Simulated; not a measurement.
# La3YO6: a trial structure relaxed, part 2 of 4

The task: take a trial cell of La3YO6 to zero force and stress.

DFT PBE, scalar-relativistic, plane waves, PAW. Earlier steps stand in the parts before.

## Step 3: Coarse relaxation

File input.yaml:

```yaml
crystal:
  lattice:
    - [3.98996816, 0.0, 0.0]
    - [-1.99498408, 3.45541379, 0.0]
    - [0.0, 0.0, 12.40797709]
  atoms:
    - { symbol: La, position: [0.66666667, 0.33333333, 0.87688217] }
    - { symbol: La, position: [0.33333333, 0.66666667, 0.12311783] }
    - { symbol: La, position: [0.33333333, 0.66666667, 0.62311783] }
    - { symbol: "Y", position: [0.66666667, 0.33333333, 0.37688217] }
    - { symbol: O, position: [0.66666667, 0.33333333, 0.17705467] }
    - { symbol: O, position: [0.66666667, 0.33333333, 0.67705467] }
    - { symbol: O, position: [0.33333333, 0.66666667, 0.32294533] }
    - { symbol: O, position: [0.33333333, 0.66666667, 0.82294533] }
    - { symbol: O, position: [0.0, 0.0, 0.0] }
    - { symbol: O, position: [0.0, 0.0, 0.5] }
basis:
  ecutwfc: 420
kpoints:
  mp_grid: { grid: [6, 6, 2] }
hamiltonian:
  xc: pbe
scf:
  occupations: { method: gaussian, width: 0.1 }
  lower_state_search: "off"
output:
  forces: true
  stress: true
  eigenvalues: true
relax:
  adjacent_minimum: "off"
  f_tol: 0.04
  max_steps: 70
  cell: { stress_tol: 0.4 }
```

Command:

```
dft run input.yaml --threads 1 --pin off --max-ram 2560MiB --backend cpu --events-out ev --progress --plain --runs-dir out
```

Output:

```text
Warning: RAYON_NUM_THREADS=1 ignored (pool sized by the plan → 1); use --threads N
Engine: dft, x86_64-unknown-linux-gnu
Pseudopotentials: kind: paw
Pseudopotential: La, paw, valence charge 11, recommended cutoff 420 eV (normal), La.paw
Pseudopotential: Y, paw, valence charge 11, recommended cutoff 420 eV (normal), Y.paw
Pseudopotential: O, paw, valence charge 6, recommended cutoff 420 eV (normal), O.paw
Functional definition: PBE
  parameter kappa = 0.804
  parameter beta = 0.06672455060314922
  exchange = pbe_x(kappa = kappa, mu = beta*pi^2/3)
  correlation = pbe_c(beta = beta)
Crystal: 10 atoms, lattice volume = 171.069 Å³
Basis set: ecut = 420 eV, 3377 PW (Γ), exchange–correlation on 54×54×180 points (8 copies of the dense FFT grid, shifted against one another)
Bands: 50, of which v1, the nominal top of the filled ones, is band 40 counted from 1 (39 counted from 0)
Symmetry: 6 space group operations
Space group: P3m1 (ITA 156), of the structure as read, at distance tolerance 5.6e-5 Å
k-points: 14 of 72 (time reversal used)
Non-local potential: La, projectors of the file, l = 0: 3, l = 1: 2, l = 2: 2, l = 3: 3
Non-local potential: Y, projectors of the file, l = 0: 3, l = 1: 2, l = 2: 2, l = 3: 1
Non-local potential: O, projectors of the file, l = 0: 2, l = 1: 2, l = 2: 1
PAW form: soft (Blöchl's): semilocal exchange-correlation on the pseudo side does not see the compensation charge
PAW one-centre angular grid: La, 590 points (default); XC on 64 Gauss nodes
PAW one-centre angular grid: Y, 590 points (default); XC on 64 Gauss nodes
PAW one-centre angular grid: O, 110 points (default); XC on 64 Gauss nodes
Initial density: superposition of atomic densities (neutral atoms: chi_scale 0, normalization atom), corrected by the library's trained network
Initial wavefunctions: pseudopotential atomic-orbital guess
Functional: x = pbe(κ = 0.804, μ = 0.2195149727645171), c = pbe(β = 0.06672455060314922)
SCF iter   1: F=—  HF=-26022.225730 eV  |F-HF|=—  |Δ(HF+E_count)|=         —  Δρ=2.17e-3  dr2=1.46e-2  ethr=1.77e-3  ⟨swp⟩=5.7  Hψ=2653  notcnv=0
preconditioner: auto → Resta (q_TF=auto, 2.404 Å⁻¹)  ε∞=4.4  [insulator: Δε(μ)=3.831 eV  Ē_g=13.006 eV  σ=0.100 eV  W_gap=1.00  n_scr=50 (ndim 8)  ℏωp=24.1 eV  f_vac=0.026  D(μ)=0.00/eV (n_scr^D=0)  ε∞_Penn≈4.4]
SCF iter   2: F=—  HF=-26022.228044 eV  |F-HF|=—  |Δ(HF+E_count)|=   2.31e-3  Δρ=1.38e-3  dr2=3.38e-3  ethr=1.83e-5  ⟨swp⟩=2.9  Hψ=1504  notcnv=0  defer=8
SCF iter   3: F=—  HF=-26022.228820 eV  |F-HF|=—  |Δ(HF+E_count)|=   7.75e-4  Δρ=7.86e-4  dr2=1.32e-3  ethr=4.22e-6  ⟨swp⟩=2.0  Hψ=1099  notcnv=0  defer=8
SCF iter   4: F=—  HF=-26022.228936 eV  |F-HF|=—  |Δ(HF+E_count)|=   1.16e-4  Δρ=1.89e-4  dr2=5.59e-5  ethr=1.65e-6  ⟨swp⟩=2.1  Hψ=943  notcnv=0  defer=8
SCF iter   5: F=—  HF=-26022.228930 eV  |F-HF|=—  |Δ(HF+E_count)|=   5.94e-6  Δρ=1.68e-4  dr2=4.29e-5  ethr=6.99e-8  ⟨swp⟩=2.0  Hψ=1205  notcnv=0  defer=49
SCF iter   6: F=—  HF=-26022.228923 eV  |F-HF|=—  |Δ(HF+E_count)|=   7.16e-6  Δρ=3.50e-5  dr2=1.94e-6  ethr=5.36e-8  ⟨swp⟩=2.0  Hψ=1064  notcnv=0  defer=49
SCF iter   7: F=—  HF=-26022.228924 eV  |F-HF|=—  |Δ(HF+E_count)|=   9.88e-7  Δρ=1.24e-5  dr2=2.35e-7  ethr=2.42e-9  ⟨swp⟩=2.0  Hψ=1040  notcnv=0  defer=49
SCF iter   8: F=—  HF=-26022.228924 eV  |F-HF|=—  |Δ(HF+E_count)|=   1.33e-7  Δρ=1.11e-5  dr2=1.98e-7  ethr=1.25e-10  ⟨swp⟩=18.2  Hψ=3978  notcnv=0
SCF iter   9: F=-26022.228924 eV  HF=-26022.228924 eV  |F-HF|=1.18e-8  |Δ(HF+E_count)|=   2.13e-8  Δρ=2.21e-6  dr2=8.55e-9  ethr=1.25e-10  ⟨swp⟩=3.0  Hψ=2796  notcnv=0
SCF 1 converged in 9 iterations: F = -26022.228924 eV  dr2 = 8.55e-9
relax step   1: F+E_penalty+E_count = -26022.22892378 eV  Δ(F+E_penalty+E_count) = +0.000e0 eV  max|allowed force component| = 1.522e0 eV/Å  Δτ_max = 0.0000 Å  P = -8.290 GPa  Ω = 171.069 Å³  (9 SCF iters, dr2 threshold 1.00e-7 eV, accepted)
Crystal: 10 atoms, lattice volume = 149.754 Å³
Basis set: ecut = 420 eV, 2957 PW (Γ), exchange–correlation on 54×54×180 points (8 copies of the dense FFT grid, shifted against one another)
Initial density: handed on by an earlier stage of this run
Initial wavefunctions: those handed on with the density
iter 1 solved again at ethr=4.39e-4 eV; its pass at ethr=3.10e-3 eV (dr2=3.51e-1 eV) is discarded
SCF iter   1: F=—  HF=-26022.408044 eV  |F-HF|=—  |Δ(HF+E_count)|=         —  Δρ=1.72e-2  dr2=3.53e-1  ethr=4.39e-4  ⟨swp⟩=1.7  Hψ=5460  notcnv=0
preconditioner: auto → Resta (q_TF=auto, 2.458 Å⁻¹)  ε∞=4.7  [insulator: Δε(μ)=3.268 eV  Ē_g=13.346 eV  σ=0.100 eV  W_gap=1.00  n_scr=38 (ndim 8)  ℏωp=25.7 eV  f_vac=0.003  D(μ)=0.00/eV (n_scr^D=0)  ε∞_Penn≈4.7]
SCF iter   2: F=—  HF=-26022.343671 eV  |F-HF|=—  |Δ(HF+E_count)|=   6.44e-2  Δρ=7.53e-3  dr2=7.27e-2  ethr=4.39e-4  ⟨swp⟩=3.8  Hψ=1469  notcnv=0  defer=2
SCF iter   3: F=—  HF=-26022.337334 eV  |F-HF|=—  |Δ(HF+E_count)|=   6.34e-3  Δρ=3.82e-3  dr2=2.11e-2  ethr=9.09e-5  ⟨swp⟩=2.6  Hψ=1384  notcnv=0  defer=66
SCF iter   4: F=—  HF=-26022.338501 eV  |F-HF|=—  |Δ(HF+E_count)|=   1.17e-3  Δρ=1.11e-3  dr2=2.36e-3  ethr=2.63e-5  ⟨swp⟩=2.1  Hψ=1033  notcnv=0  defer=66
SCF iter   5: F=—  HF=-26022.339916 eV  |F-HF|=—  |Δ(HF+E_count)|=   1.42e-3  Δρ=1.21e-3  dr2=1.85e-3  ethr=2.96e-6  ⟨swp⟩=2.0  Hψ=1092  notcnv=0  defer=66
SCF iter   6: F=—  HF=-26022.339762 eV  |F-HF|=—  |Δ(HF+E_count)|=   1.54e-4  Δρ=1.92e-4  dr2=6.12e-5  ethr=2.31e-6  ⟨swp⟩=2.0  Hψ=1025  notcnv=0  defer=66
SCF iter   7: F=—  HF=-26022.339975 eV  |F-HF|=—  |Δ(HF+E_count)|=   2.13e-4  Δρ=8.33e-5  dr2=9.38e-6  ethr=7.66e-8  ⟨swp⟩=2.0  Hψ=1211  notcnv=0  defer=69
SCF iter   8: F=—  HF=-26022.339977 eV  |F-HF|=—  |Δ(HF+E_count)|=   2.16e-6  Δρ=4.24e-5  dr2=2.32e-6  ethr=1.17e-8  ⟨swp⟩=2.0  Hψ=1117  notcnv=0  defer=69
SCF iter   9: F=-26022.339978 eV  HF=-26022.339978 eV  |F-HF|=1.34e-7  |Δ(HF+E_count)|=   5.07e-7  Δρ=1.02e-5  dr2=1.64e-7  ethr=1.25e-9  ⟨swp⟩=14.7  Hψ=3863  notcnv=0
the search or the solves at the SCF's close seem to have found levels that the self-consistency loop had missed (the run counts 2). By its estimate they hold under 1e-12 electrons; where the run keeps them, the occupations were computed again with them
SCF 2 converged in 9 iterations: F = -26022.339978 eV  dr2 = 1.64e-7
relax step   2: F+E_penalty+E_count = -26022.33997790 eV  Δ(F+E_penalty+E_count) = -1.111e-1 eV  max|allowed force component| = 2.050e0 eV/Å  Δτ_max = 0.1857 Å  P = +10.418 GPa  Ω = 149.754 Å³  energy of the carried Pulay correction = +5.909e-2 eV  (9 SCF iters, dr2 threshold 1.00e-6 eV, accepted)
Crystal: 10 atoms, lattice volume = 159.841 Å³
Basis set: ecut = 420 eV, 3125 PW (Γ), exchange–correlation on 54×54×180 points (8 copies of the dense FFT grid, shifted against one another)
iter 1 solved again at ethr=2.40e-4 eV; its pass at ethr=3.10e-3 eV (dr2=1.92e-1 eV) is discarded
SCF iter   1: F=—  HF=-26022.783211 eV  |F-HF|=—  |Δ(HF+E_count)|=         —  Δρ=1.12e-2  dr2=1.92e-1  ethr=2.40e-4  ⟨swp⟩=2.3  Hψ=4367  notcnv=0
preconditioner: auto → Resta (q_TF=auto, 2.431 Å⁻¹)  ε∞=4.6  [insulator: Δε(μ)=3.928 eV  Ē_g=13.169 eV  σ=0.100 eV  W_gap=1.00  n_scr=50 (ndim 8)  ℏωp=24.9 eV  f_vac=0.031  D(μ)=0.00/eV (n_scr^D=0)  ε∞_Penn≈4.6]
SCF iter   2: F=—  HF=-26022.749988 eV  |F-HF|=—  |Δ(HF+E_count)|=   3.32e-2  Δρ=4.89e-3  dr2=3.70e-2  ethr=2.40e-4  ⟨swp⟩=4.6  Hψ=1665  notcnv=0  defer=15
SCF iter   3: F=—  HF=-26022.746491 eV  |F-HF|=—  |Δ(HF+E_count)|=   3.50e-3  Δρ=2.59e-3  dr2=1.07e-2  ethr=4.62e-5  ⟨swp⟩=2.8  Hψ=1353  notcnv=0  defer=57
SCF iter   4: F=—  HF=-26022.747000 eV  |F-HF|=—  |Δ(HF+E_count)|=   5.09e-4  Δρ=6.77e-4  dr2=9.45e-4  ethr=1.34e-5  ⟨swp⟩=2.0  Hψ=1140  notcnv=0  defer=57
SCF iter   5: F=—  HF=-26022.748032 eV  |F-HF|=—  |Δ(HF+E_count)|=   1.03e-3  Δρ=7.14e-4  dr2=7.21e-4  ethr=1.18e-6  ⟨swp⟩=2.0  Hψ=1212  notcnv=0  defer=64
SCF iter   6: F=—  HF=-26022.747985 eV  |F-HF|=—  |Δ(HF+E_count)|=   4.77e-5  Δρ=1.46e-4  dr2=4.40e-5  ethr=9.01e-7  ⟨swp⟩=2.0  Hψ=1037  notcnv=0  defer=64
SCF iter   7: F=—  HF=-26022.748042 eV  |F-HF|=—  |Δ(HF+E_count)|=   5.79e-5  Δρ=4.88e-5  dr2=3.96e-6  ethr=5.51e-8  ⟨swp⟩=2.0  Hψ=1127  notcnv=0  defer=64
SCF iter   8: F=—  HF=-26022.748046 eV  |F-HF|=—  |Δ(HF+E_count)|=   3.56e-6  Δρ=4.58e-5  dr2=2.97e-6  ethr=1.25e-9  ⟨swp⟩=21.2  Hψ=4895  notcnv=0
SCF iter   9: F=-26022.748046 eV  HF=-26022.748046 eV  |F-HF|=7.25e-8  |Δ(HF+E_count)|=   2.40e-7  Δρ=6.71e-6  dr2=6.85e-8  ethr=1.25e-9  ⟨swp⟩=4.4  Hψ=3076  notcnv=0
SCF 3 converged in 9 iterations: F = -26022.748046 eV  dr2 = 6.85e-8
relax step   3: F+E_penalty+E_count = -26022.74804582 eV  Δ(F+E_penalty+E_count) = -4.081e-1 eV  max|allowed force component| = 9.254e-1 eV/Å  Δτ_max = 0.1233 Å  P = -0.603 GPa  Ω = 159.841 Å³  energy of the carried Pulay correction = +3.018e-2 eV  (9 SCF iters, dr2 threshold 1.00e-6 eV, accepted)
[... 12 lines left out ...]
relax step   4: F+E_penalty+E_count = -26022.77393226 eV  Δ(F+E_penalty+E_count) = -2.589e-2 eV  max|allowed force component| = 3.754e-1 eV/Å  Δτ_max = 0.0840 Å  P = -0.451 GPa  Ω = 160.225 Å³  energy of the carried Pulay correction = +2.911e-2 eV  (7 SCF iters, dr2 threshold 1.00e-6 eV, accepted)
[... 10 lines left out ...]
relax step   5: F+E_penalty+E_count = -26022.78707499 eV  Δ(F+E_penalty+E_count) = -1.314e-2 eV  max|allowed force component| = 2.575e-1 eV/Å  Δτ_max = 0.0211 Å  P = -0.265 GPa  Ω = 159.926 Å³  energy of the carried Pulay correction = +2.994e-2 eV  (6 SCF iters, dr2 threshold 1.00e-6 eV, accepted)
[... 11 lines left out ...]
relax step   6: F+E_penalty+E_count = -26022.79826100 eV  Δ(F+E_penalty+E_count) = -1.119e-2 eV  max|allowed force component| = 1.426e-1 eV/Å  Δτ_max = 0.0523 Å  P = -0.052 GPa  Ω = 159.822 Å³  energy of the carried Pulay correction = +3.023e-2 eV  (7 SCF iters, dr2 threshold 1.00e-6 eV, accepted)
[... 10 lines left out ...]
relax step   7: F+E_penalty+E_count = -26022.78918801 eV  Δ(F+E_penalty+E_count) = +9.073e-3 eV  max|allowed force component| = 3.985e-1 eV/Å  Δτ_max = 0.0398 Å  P = -0.019 GPa  Ω = 159.793 Å³  energy of the carried Pulay correction = +3.031e-2 eV  (6 SCF iters, dr2 threshold 1.00e-6 eV, rejected (line search))
[... 13 lines left out ...]
relax step   8: F+E_penalty+E_count = -26022.80064591 eV  Δ(F+E_penalty+E_count) = -2.385e-3 eV  max|allowed force component| = 1.192e-2 eV/Å  Δτ_max = 0.0151 Å  P = -0.006 GPa  Ω = 159.752 Å³  energy of the carried Pulay correction = +3.042e-2 eV  (9 SCF iters, accepted)
Initial wavefunctions: pseudopotential atomic-orbital guess (no wavefunctions were taken with the density)
iter 1 solved again at ethr=1.76e-7 eV; its pass at ethr=3.10e-3 eV (dr2=1.41e-4 eV) is discarded
SCF iter   1: F=—  HF=-26022.780136 eV  |F-HF|=—  |Δ(HF+E_count)|=         —  Δρ=3.96e-4  dr2=3.68e-5  ethr=1.76e-7  ⟨swp⟩=7.8  Hψ=5161  notcnv=0
preconditioner: auto → Resta (q_TF=auto, 2.431 Å⁻¹)  ε∞=4.6  [insulator: Δε(μ)=3.898 eV  Ē_g=13.182 eV  σ=0.100 eV  W_gap=1.00  n_scr=50 (ndim 8)  ℏωp=24.9 eV  f_vac=0.021  D(μ)=0.00/eV (n_scr^D=0)  ε∞_Penn≈4.6]
SCF iter   2: F=—  HF=-26022.780194 eV  |F-HF|=—  |Δ(HF+E_count)|=   5.82e-5  Δρ=1.94e-4  dr2=1.47e-5  ethr=4.60e-8  ⟨swp⟩=2.0  Hψ=1162  notcnv=0
SCF iter   3: F=—  HF=-26022.780211 eV  |F-HF|=—  |Δ(HF+E_count)|=   1.69e-5  Δρ=9.17e-5  dr2=1.87e-6  ethr=1.84e-8  ⟨swp⟩=2.0  Hψ=952  notcnv=0
SCF iter   4: F=—  HF=-26022.780216 eV  |F-HF|=—  |Δ(HF+E_count)|=   4.49e-6  Δρ=1.01e-5  dr2=1.24e-7  ethr=2.34e-9  ⟨swp⟩=2.0  Hψ=1169  notcnv=0
SCF iter   5: F=—  HF=-26022.780216 eV  |F-HF|=—  |Δ(HF+E_count)|=   1.51e-8  Δρ=3.16e-6  dr2=7.92e-9  ethr=1.55e-10  ⟨swp⟩=2.0  Hψ=1191  notcnv=0
SCF iter   6: F=-26022.780216 eV  HF=-26022.780216 eV  |F-HF|=2.80e-10  |Δ(HF+E_count)|=   5.13e-9  Δρ=7.43e-7  dr2=4.23e-10  ethr=8.00e-12  ⟨swp⟩=5.4  Hψ=2514  notcnv=0
SCF 9 converged in 6 iterations: F = -26022.780216 eV  dr2 = 4.23e-10
relax step   9: F+E_penalty+E_count = -26022.78021552 eV  Δ(F+E_penalty+E_count) = +2.043e-2 eV  max|allowed force component| = 1.201e-2 eV/Å  Δτ_max = 0.0000 Å  P = -0.262 GPa  Ω = 159.752 Å³  stress off target by 2.80e-1 GPa  SCF on the basis re-selected at this cell (its energy is not comparable with the rows above)  (6 SCF iters)
basis re-selected at this cell: Δ(F+E_penalty+E_count) = +2.043e-2 eV, ΔP = -0.256 GPa vs the last step (what re-selecting the basis moved, of the pressure what is left beyond the Pulay correction that the steps carried, after the strain that the cell walked since its last selection, with what the two solves' SCF thresholds leave and, on support functions, any second-order correction that the steps lacked; it is no measure of the basis error at this ecutwfc). This SCF's stress stands 2.80e-1 GPa from its target on what of the cell is left free (relax.cell.stress_tol is 4.00e-1 GPa) and its largest allowed force component is 1.20e-2 eV/Å (relax.f_tol is 4.00e-2 eV/Å): within both
SCF converged after 6 iterations
Free energy (F): -26022.780216 eV
Harris-Foulkes:  -26022.780216 eV  (|F-HF|=2.80e-10)
Internal energy: -26022.780216 eV  (E = F + TS)
E sigma→0 (E₀):  -26022.780216 eV
Fermi energy:    11.350994 eV
--- Per-component energies (eV) ---
  E_band       = -100.394913
  E_kinetic    = 1936.422275
  E_local      = -3360.456884  (includes V_loc(G=0)·N_el)
  E_nonlocal   = 626.036089
  E_hartree    = 1186.297543
  E_xc         = -1041.035634
  E_vxc        = -1215.637499  (∫ρ·V_xc dr)
  E_paw        = -20023.884481  (= ΣΔE_a)
  E_vpaw       = -459.368388  (= ΣTr[D̂ρ^β])
  E_aug_tail   = 0.014585  (compensation charges beyond the density's cutoff)
  E_ewald      = -5346.173709
  E_smearing   = -0.000000  (= −TS)
  E_closure    = -0.000000  (closes the sum)
  Σ components = -26022.780216   (vs F -26022.780216, Δ=0.00e0)
--- Forces (eV/Å), atoms counted from 1 ---
  atom   1  La    -0.00000000    -0.00000000     0.00810509
  atom   2  La     0.00000000     0.00000000    -0.01186057
  atom   3  La    -0.00000000     0.00000000    -0.01201178
  atom   4  Y      0.00000000     0.00000000     0.00997908
  atom   5  O     -0.00000000     0.00000000    -0.00423182
  atom   6  O      0.00000000     0.00000000     0.00870178
  atom   7  O      0.00000000    -0.00000000     0.00906596
  atom   8  O      0.00000000    -0.00000000    -0.00753694
  atom   9  O      0.00000000    -0.00000000     0.00294052
  atom  10  O     -0.00000000     0.00000000    -0.00314977
  max |Σ_I F_I| component: 1.55e-6 eV/Å
--- Stress (GPa, compression-positive) ---
       -0.279948       0.000000       0.000000
        0.000000      -0.279948      -0.000000
        0.000000      -0.000000      -0.225132
  P = ⅓ Tr σ = -0.2617 GPa (-2.617 kbar)
--- Band table (eV; the first three rows and the last of 14) ---
  k-point 0: bands = ["-30.7182", "-20.4154", "-20.3045", "-20.1256", "-11.1022", "-10.6019", "-10.6019", "-7.3497", "-7.0520", "-6.3507", "-6.2155", "-5.9920", "-5.6498", "-3.8336", "-3.8336", "-3.7578", "-3.7578", "-3.5419", "-3.5419", "-3.3623", "-3.0567", "-2.6960", "6.6487", "6.6487", "6.6506", "7.0704", "7.0704", "7.1414", "7.1414", "7.1588", "7.5661", "7.5661", "7.7482", "8.3440", "8.6609", "8.9464", "8.9464", "9.1814", "9.1814", "9.3970", "13.7200", "14.0993", "14.0993", "14.1812", "14.3060", "14.3768", "14.3768", "14.4359", "14.7456", "14.7456"]
  k-point 1: bands = ["-30.7182", "-20.4156", "-20.3042", "-20.1257", "-11.1021", "-10.6019", "-10.6019", "-7.3915", "-6.9735", "-6.3402", "-6.2130", "-6.1115", "-5.5771", "-3.8336", "-3.8336", "-3.7577", "-3.7577", "-3.5419", "-3.5419", "-3.3669", "-3.0554", "-2.6957", "6.6930", "6.6930", "6.7301", "6.8997", "6.8997", "6.9746", "7.3086", "7.3086", "7.5283", "7.5283", "7.9969", "8.1158", "8.9231", "8.9469", "8.9469", "9.1750", "9.1750", "9.2018", "13.7855", "13.9991", "14.1152", "14.1152", "14.3747", "14.3747", "14.5491", "14.5999", "14.7418", "14.7418"]
  k-point 2: bands = ["-30.7124", "-20.3744", "-20.2667", "-20.0927", "-11.0899", "-10.7703", "-10.6204", "-7.4458", "-7.0896", "-6.7149", "-6.4495", "-6.0757", "-5.7531", "-3.9287", "-3.8327", "-3.8254", "-3.6123", "-3.4944", "-3.3786", "-3.2370", "-3.0791", "-2.5398", "6.6661", "6.8680", "6.8772", "7.0473", "7.1776", "7.2611", "7.3602", "7.4049", "7.4235", "7.8450", "7.8886", "8.3027", "8.6271", "8.8839", "8.9150", "9.0780", "9.2419", "9.3637", "13.7354", "13.9328", "14.1958", "14.2147", "14.3662", "14.4549", "14.5462", "14.6490", "14.7024", "14.7158"]
  k-point 13: bands = ["-30.6924", "-20.2263", "-20.1280", "-19.9761", "-11.1762", "-11.0259", "-10.8180", "-7.9864", "-7.7730", "-7.6916", "-6.4254", "-6.0272", "-5.9012", "-4.4518", "-4.0413", "-3.9056", "-3.7862", "-3.6968", "-3.5644", "-2.6115", "-2.1620", "-2.1075", "7.0041", "7.1686", "7.3176", "7.3486", "7.4877", "7.8016", "7.9408", "8.0188", "8.0437", "8.3345", "8.4206", "8.6371", "8.7676", "8.8198", "8.8250", "9.0772", "9.2233", "9.3560", "13.4698", "13.5261", "14.1417", "14.1429", "14.2784", "14.5103", "14.5520", "14.5992", "14.6073", "14.6443"]
--- Relaxed structure (8 steps of the walk, 7 accepted, 1 SCFs on fresh bases) ---
  F+E_penalty+E_count = -26022.78021552 eV   max|allowed force component| = 1.201e-2 eV/Å   (the final SCF, on the basis selected at the relaxed cell)
  cell:  # Å, volume = 159.7518 Å³
    - [3.882061438381897, 0.0, -3.691377746747089e-34]
    - [-1.9410307191909486, 3.361963824690681, -7.008291645869608e-33]
    - [-1.1479422555417981e-33, -2.582870074969046e-32, 12.240254602193522]
  atoms:
    - { symbol: La, position: [0.6666666666666666, 0.33333333333333337, 0.8724589063787594] }
    - { symbol: La, position: [0.33333333333333337, 0.6666666666666667, 0.12781770748908347] }
    - { symbol: La, position: [0.33333333333333337, 0.6666666666666667, 0.6117599591142806] }
    - { symbol: Y, position: [0.6666666666666666, 0.33333333333333337, 0.37121804110074] }
    - { symbol: O, position: [0.6666666666666666, 0.33333333333333337, 0.18879198044769324] }
    - { symbol: O, position: [0.6666666666666666, 0.33333333333333337, 0.6727166638032475] }
    - { symbol: O, position: [0.33333333333333337, 0.6666666666666667, 0.33268377769550184] }
    - { symbol: O, position: [0.33333333333333337, 0.6666666666666667, 0.8212260736827522] }
    - { symbol: O, position: [-8.29100023166249e-34, -1.8746074352426322e-33, 0.007608698017779589] }
    - { symbol: O, position: [-2.345763568851367e-34, -6.8556010268040785e-34, 0.4937181922701623] }
```

Run time: 92 s. Hardware: 1 thread of Intel Xeon Platinum 8488C (Sapphire Rapids), shared host; peak memory 0.52 GiB.

Relaxation path:

```
step  E - E(step 1) (eV/cell)  largest force component (eV/Å)  pressure (GPa)  volume (Å³)
   1                   0.0000                          1.5219           -8.29       171.07
   2                  -0.1111                          2.0503           10.42       149.75
   3                  -0.5191                          0.9254           -0.60       159.84
   4                  -0.5450                          0.3754           -0.45       160.22
   5                  -0.5582                          0.2575           -0.26       159.93
   6                  -0.5693                          0.1426           -0.05       159.82
   7                  -0.5603                          0.3985           -0.02       159.79
   8                  -0.5717                          0.0119           -0.01       159.75
   9                  -0.5513                          0.0120           -0.26       159.75
```

Step 1 is the start. Step 9 repeats the geometry before it on a plane-wave basis chosen anew for that cell, so its energy need not be comparable with the rows above. Step 7 was tried and not accepted.

|  | before | after | change |
| --- | --- | --- | --- |
| a (Å) | 3.990 | 3.882 | -2.7 % |
| b (Å) | 3.990 | 3.882 | -2.7 % |
| c (Å) | 12.408 | 12.240 | -1.4 % |
| volume (Å³/atom) | 17.11 | 15.98 | -6.6 % |
| shortest distance (Å) | 2.399 | 2.233 | -6.9 % |
| space group (0.01 Å) | P3m1 | P3m1 | same |

Forces and stress were held to the start's 6 operations: a distortion of lower symmetry was not tested.

(Part 2 of 4 ends here.)
